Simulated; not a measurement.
# LuRu3B2 (LuB2Ru3-type): how the settings move a single-point run, part 2 of 2

Question: which choices in the input matter for LuRu3B2 (LuB2Ru3-type)?

Reference level DFT PBE, scalar-relativistic, plane waves, PAW. The steps go on from the part before.

## Step 4: Changed: ecutrho_ratio 9, xc_grid 4, occupations.width 0.01

Contents of input.yaml:

```yaml
crystal:
  lattice:
    - [5.446531626037, 0.0, 0.0]
    - [-2.723265813018, 4.716834750663, 0.0]
    - [0.0, 0.0, 3.007661661482]
  atoms:
    - { symbol: Lu, position: [-1.009659081547e-35, 6.699238506276e-37, 0.0] }
    - { symbol: B, position: [0.3333333333333, 0.6666666666667, 0.0] }
    - { symbol: B, position: [0.6666666666667, 0.3333333333333, 0.0] }
    - { symbol: Ru, position: [0.5, 7.484513483502e-36, 0.5] }
    - { symbol: Ru, position: [0.5, 0.5, 0.5] }
    - { symbol: Ru, position: [5.551115123126e-17, 0.5, 0.5] }
basis:
  ecutwfc: 420
  ecutrho_ratio: 9
  xc_grid: 4
kpoints:
  mp_grid: { grid: [6, 6, 8] }
hamiltonian:
  xc: pbe
scf:
  occupations: { method: gaussian, width: 0.01 }
output:
  forces: true
  stress: true
```

Started as:

```sh
dft run input.yaml --threads 8 --pin off --max-ram 12288MiB --backend cpu --events-out ev --progress --plain --runs-dir out
```

The log of the run:

```text
Warning: RAYON_NUM_THREADS=8 ignored (pool sized by the plan → 8); use --threads N
Engine: dft, aarch64-unknown-linux-gnu
Pseudopotentials: kind: paw
Pseudopotential: Lu, paw, valence charge 25, recommended cutoff 420 eV (normal), Lu.paw
Pseudopotential: B, paw, valence charge 3, recommended cutoff 420 eV (normal), B.paw
Pseudopotential: Ru, paw, valence charge 16, recommended cutoff 420 eV (normal), Ru.paw
Functional definition: PBE
  parameter kappa = 0.804
  parameter beta = 0.06672455060314922
  exchange = pbe_x(kappa = kappa, mu = beta*pi^2/3)
  correlation = pbe_c(beta = beta)
Crystal: 6 atoms, lattice volume = 77.268 Å³
Basis set: ecut = 420 eV, 1517 PW (Γ), exchange–correlation on 240×240×128 points (64 copies of the dense FFT grid, shifted against one another)
Bands: 47, of which v1, the nominal top of the filled ones, is band 40 counted from 1 (39 counted from 0)
Symmetry: 24 space group operations
Space group: P6/mmm (ITA 191), of the structure as read, at distance tolerance 4.3e-5 Å
k-points: 35 of 288
Non-local potential: Lu, projectors of the file, l = 0: 3, l = 1: 2, l = 2: 2, l = 3: 3
Non-local potential: B, projectors of the file, l = 0: 2, l = 1: 2, l = 2: 1
Non-local potential: Ru, projectors of the file, l = 0: 3, l = 1: 2, l = 2: 2, l = 3: 1
PAW form: soft (Blöchl's): semilocal exchange-correlation on the pseudo side does not see the compensation charge
PAW one-centre angular grid: Lu, 590 points (default); XC on 64 Gauss nodes
PAW one-centre angular grid: B, 110 points (default); XC on 64 Gauss nodes
PAW one-centre angular grid: Ru, 590 points (default); XC on 64 Gauss nodes
Initial density: superposition of atomic densities (neutral atoms: chi_scale 0, normalization atom), corrected by the library's trained network
Initial wavefunctions: pseudopotential atomic-orbital guess
Functional: x = pbe(κ = 0.804, μ = 0.2195149727645171), c = pbe(β = 0.06672455060314922)
SCF iter   1: F=—  HF=-32683.046315 eV  |F-HF|=—  |Δ(HF+E_count)|=         —  Δρ=3.32e-3  dr2=3.13e-3  ethr=1.77e-3  ⟨swp⟩=6.1  Hψ=6785  notcnv=0
preconditioner: auto → Kerker (q_TF=auto, 2.738 Å⁻¹)  [metal: Δε(μ)=0.007 eV  Ē_g=8.975 eV  σ=0.010 eV  W_gap=0.36  n_scr=32 (ndim 8)  ℏωp=30.8 eV  f_vac=0.000  D(μ)=8.23/eV (n_scr^D=112)]
SCF iter   2: F=—  HF=-32683.038954 eV  |F-HF|=—  |Δ(HF+E_count)|=   7.36e-3  Δρ=1.85e-3  dr2=1.37e-3  ethr=3.96e-6  ⟨swp⟩=3.5  Hψ=5202  notcnv=0  defer=58
SCF iter   3: F=—  HF=-32683.038817 eV  |F-HF|=—  |Δ(HF+E_count)|=   1.37e-4  Δρ=1.05e-3  dr2=5.49e-4  ethr=1.73e-6  ⟨swp⟩=2.9  Hψ=3306  notcnv=0  defer=58
SCF iter   4: F=—  HF=-32683.038668 eV  |F-HF|=—  |Δ(HF+E_count)|=   1.49e-4  Δρ=2.72e-4  dr2=4.89e-5  ethr=6.94e-7  ⟨swp⟩=2.5  Hψ=3235  notcnv=0  defer=23
automatic band count: iteration 4 solves 46 bands in place of 47: the levels show a gap, and the empty bands left out lie too high to hold charge; the band table lists the bands solved (type scf.n_extra_bands for more)
SCF iter   5: F=—  HF=-32683.038656 eV  |F-HF|=—  |Δ(HF+E_count)|=   1.17e-5  Δρ=1.74e-4  dr2=9.23e-6  ethr=6.19e-8  ⟨swp⟩=2.0  Hψ=2714  notcnv=0  defer=23
SCF iter   6: F=—  HF=-32683.038657 eV  |F-HF|=—  |Δ(HF+E_count)|=   8.69e-7  Δρ=4.02e-5  dr2=4.35e-7  ethr=1.17e-8  ⟨swp⟩=2.0  Hψ=2622  notcnv=0  defer=23
SCF iter   7: F=-32683.038657 eV  HF=-32683.038657 eV  |F-HF|=4.26e-9  |Δ(HF+E_count)|=   1.05e-7  Δρ=6.64e-6  dr2=1.90e-8  ethr=1.27e-10  ⟨swp⟩=6.6  Hψ=8751  notcnv=0
SCF 1 converged in 7 iterations: F = -32683.038657 eV  dr2 = 1.90e-8
SCF converged after 7 iterations
Free energy (F): -32683.038657 eV
Harris-Foulkes:  -32683.038657 eV  (|F-HF|=4.26e-9)
Internal energy: -32683.038278 eV  (E = F + TS)
E sigma→0 (E₀):  -32683.038467 eV
Entropy (-TS):   -0.000380 eV (-0.063 meV/atom)
Fermi energy:    19.130841 eV
--- Per-component energies (eV) ---
  E_band       = -125.640851
  E_kinetic    = 2062.696521
  E_local      = -10541.520099  (includes V_loc(G=0)·N_el)
  E_nonlocal   = 1629.861211
  E_hartree    = 4048.999151
  E_xc         = -856.983191
  E_vxc        = -1056.176834  (∫ρ·V_xc dr)
  E_paw        = -17914.103003  (= ΣΔE_a)
  E_vpaw       = -318.496332  (= ΣTr[D̂ρ^β])
  E_aug_tail   = 0.000091  (compensation charges beyond the density's cutoff)
  E_ewald      = -11111.988960
  E_smearing   = -0.000380  (= −TS)
  E_closure    = -0.000000  (closes the sum)
  Σ components = -32683.038657   (vs F -32683.038657, Δ=0.00e0)
--- Forces (eV/Å), atoms counted from 1 ---
  atom   1  Lu    -0.00000000     0.00000000     0.00000000
  atom   2  B     -0.00000000     0.00000000    -0.00000000
  atom   3  B      0.00000000    -0.00000000     0.00000000
  atom   4  Ru    -0.00000000    -0.00000000     0.00000000
  atom   5  Ru    -0.00000000    -0.00000000     0.00000000
  atom   6  Ru     0.00000000     0.00000000     0.00000000
  max |Σ_I F_I| component: 9.25e-18 eV/Å
--- Stress (GPa, compression-positive) ---
        3.071420      -0.000000      -0.000000
        0.000000       3.071420      -0.000000
       -0.000000      -0.000000       2.906358
  P = ⅓ Tr σ = 3.0164 GPa (30.164 kbar)
```

It took 1.4 s on 8 threads of Arm Neoverse V2, shared host; peak memory 0.89 GiB.

Changing the numerical grids, smearing and cell hardly moves the energy: -0.1 meV/atom.

## Step 5: Changed: occupations.method fermi_dirac, occupations.width 0.005

Contents of input.yaml:

```yaml
crystal:
  lattice:
    - [5.446531626037, 0.0, 0.0]
    - [-2.723265813018, 4.716834750663, 0.0]
    - [0.0, 0.0, 3.007661661482]
  atoms:
    - { symbol: Lu, position: [-1.009659081547e-35, 6.699238506276e-37, 0.0] }
    - { symbol: B, position: [0.3333333333333, 0.6666666666667, 0.0] }
    - { symbol: B, position: [0.6666666666667, 0.3333333333333, 0.0] }
    - { symbol: Ru, position: [0.5, 7.484513483502e-36, 0.5] }
    - { symbol: Ru, position: [0.5, 0.5, 0.5] }
    - { symbol: Ru, position: [5.551115123126e-17, 0.5, 0.5] }
basis:
  ecutwfc: 420
  ecutrho_ratio: 4
kpoints:
  mp_grid: { grid: [6, 6, 8] }
hamiltonian:
  xc: pbe
scf:
  occupations: { method: fermi_dirac, width: 0.005 }
output:
  forces: true
  stress: true
```

Started as:

```sh
dft run input.yaml --threads 8 --pin off --max-ram 12288MiB --backend cpu --events-out ev --progress --plain --runs-dir out
```

The log of the run:

```text
Warning: RAYON_NUM_THREADS=8 ignored (pool sized by the plan → 8); use --threads N
[... 10 set-up lines as earlier in the session ...]
Crystal: 6 atoms, lattice volume = 77.268 Å³
Basis set: ecut = 420 eV, 1517 PW (Γ), exchange–correlation on 80×80×48 points (8 copies of the dense FFT grid, shifted against one another)
Bands: 47, of which v1, the nominal top of the filled ones, is band 40 counted from 1 (39 counted from 0)
[... 2 set-up lines as earlier in the session ...]
k-points: 35 of 288
[... 10 set-up lines as earlier in the session ...]
SCF iter   1: F=—  HF=-32683.046493 eV  |F-HF|=—  |Δ(HF+E_count)|=         —  Δρ=3.20e-3  dr2=3.12e-3  ethr=1.77e-3  ⟨swp⟩=6.1  Hψ=6780  notcnv=0
preconditioner: auto → Kerker (q_TF=auto, 2.738 Å⁻¹)  [metal: Δε(μ)=0.007 eV  Ē_g=8.975 eV  σ=0.005 eV  W_gap=0.32  n_scr=32 (ndim 8)  ℏωp=30.8 eV  f_vac=0.000  D(μ)=7.79/eV (n_scr^D=100)]
SCF iter   2: F=—  HF=-32683.039104 eV  |F-HF|=—  |Δ(HF+E_count)|=   7.39e-3  Δρ=1.80e-3  dr2=1.36e-3  ethr=3.95e-6  ⟨swp⟩=3.7  Hψ=5228  notcnv=0  defer=58
SCF iter   3: F=—  HF=-32683.038956 eV  |F-HF|=—  |Δ(HF+E_count)|=   1.48e-4  Δρ=1.03e-3  dr2=5.50e-4  ethr=1.72e-6  ⟨swp⟩=3.0  Hψ=3555  notcnv=0  defer=58
SCF iter   4: F=—  HF=-32683.038804 eV  |F-HF|=—  |Δ(HF+E_count)|=   1.51e-4  Δρ=2.69e-4  dr2=4.66e-5  ethr=6.96e-7  ⟨swp⟩=2.9  Hψ=3478  notcnv=0  defer=58
SCF iter   5: F=—  HF=-32683.038791 eV  |F-HF|=—  |Δ(HF+E_count)|=   1.29e-5  Δρ=1.72e-4  dr2=9.28e-6  ethr=5.90e-8  ⟨swp⟩=2.1  Hψ=2756  notcnv=0  defer=23
automatic band count: iteration 5 solves 46 bands in place of 47: the levels show a gap, and the empty bands left out lie too high to hold charge; the band table lists the bands solved (type scf.n_extra_bands for more)
SCF iter   6: F=—  HF=-32683.038792 eV  |F-HF|=—  |Δ(HF+E_count)|=   9.75e-7  Δρ=4.05e-5  dr2=4.80e-7  ethr=1.17e-8  ⟨swp⟩=2.0  Hψ=2602  notcnv=0  defer=23
SCF iter   7: F=-32683.038792 eV  HF=-32683.038792 eV  |F-HF|=2.83e-9  |Δ(HF+E_count)|=   1.20e-7  Δρ=7.42e-6  dr2=2.36e-8  ethr=1.27e-10  ⟨swp⟩=6.5  Hψ=8739  notcnv=0
SCF 1 converged in 7 iterations: F = -32683.038792 eV  dr2 = 2.36e-8
SCF converged after 7 iterations
Free energy (F): -32683.038792 eV
Harris-Foulkes:  -32683.038792 eV  (|F-HF|=2.83e-9)
Internal energy: -32683.038218 eV  (E = F + TS)
E sigma→0 (E₀):  -32683.038505 eV
Entropy (-TS):   -0.000574 eV (-0.096 meV/atom)
Fermi energy:    19.130544 eV
--- Per-component energies (eV) ---
  E_band       = -125.651147
  E_kinetic    = 2062.691445
  E_local      = -10541.502800  (includes V_loc(G=0)·N_el)
  E_nonlocal   = 1629.857379
  E_hartree    = 4048.989029
  E_xc         = -856.982546
  E_vxc        = -1056.175979  (∫ρ·V_xc dr)
  E_paw        = -17914.101250  (= ΣΔE_a)
  E_vpaw       = -318.494173  (= ΣTr[D̂ρ^β])
  E_aug_tail   = -0.000515  (compensation charges beyond the density's cutoff)
  E_ewald      = -11111.988960
  E_smearing   = -0.000574  (= −TS)
  E_closure    = -0.000000  (closes the sum)
  Σ components = -32683.038792   (vs F -32683.038792, Δ=0.00e0)
--- Forces (eV/Å), atoms counted from 1 ---
  atom   1  Lu     0.00000000     0.00000000     0.00000000
  atom   2  B     -0.00000000     0.00000000    -0.00000000
  atom   3  B      0.00000000    -0.00000000     0.00000000
  atom   4  Ru     0.00000000    -0.00000000     0.00000000
  atom   5  Ru     0.00000000    -0.00000000     0.00000000
  atom   6  Ru     0.00000000     0.00000000     0.00000000
  max |Σ_I F_I| component: 1.85e-17 eV/Å
--- Stress (GPa, compression-positive) ---
        3.066372       0.000000      -0.000000
        0.000000       3.066372      -0.000000
       -0.000000      -0.000000       2.917477
  P = ⅓ Tr σ = 3.0167 GPa (30.167 kbar)
```

Wall time 1.2 s (8 threads of Arm Neoverse V2, shared host); peak memory 0.54 GiB.

Changing the smearing and cell hardly moves the energy: -0.1 meV/atom.

## Step 6: All runs together

This closing draws on all 2 parts.

```csv
run,ending,energy change,pressure (GPa),gap (eV),force (eV/Å),cycles,time
reference,converged,0,3.0,0.00,0.00,7,1.3 s
"1: dispersion d3bj, occupations.method fermi_dirac, occupations.width 0.15",converged,-449.8 meV/atom (σ→0) (dispersion and other settings together) (other cell),-2.3,0.00,0.00,7,1.7 s
"2: ecutrho_ratio 9, xc_grid 4, occupations.width 0.01",converged,-0.1 meV/atom (σ→0) (other cell),3.0,0.00,0.00,7,1.4 s
"3: occupations.method fermi_dirac, occupations.width 0.005",converged,-0.1 meV/atom (σ→0) (other cell),3.0,0.00,0.00,7,1.2 s
```

Times don't compare one to one where runs were asked for different outputs or read a saved state (see the inputs); cycles may leave out searches for a lower state.

Residual by cycle in the longest SCF loop of each run; runs are numbered as in the table. The quantity is the density residual dr2, in eV.

```csv
cycle,reference,run 1,run 2,run 3
1,0.00334,0.00289,0.00313,0.00312
2,0.00134,0.00108,0.00137,0.00136
3,2.1e-4,3.6e-4,5.5e-4,5.5e-4
4,5.8e-5,3.3e-5,4.9e-5,4.7e-5
5,1.4e-5,9.9e-6,9.2e-6,9.3e-6
6,5.8e-7,4.4e-7,4.4e-7,4.8e-7
7,1.5e-8,2.0e-8,1.9e-8,2.4e-8
```

The pressure spans -2.3 to 3.0 GPa over the reference and the converged variants. The reference has no spin polarisation; with Ru present, a magnetic state may lie lower.
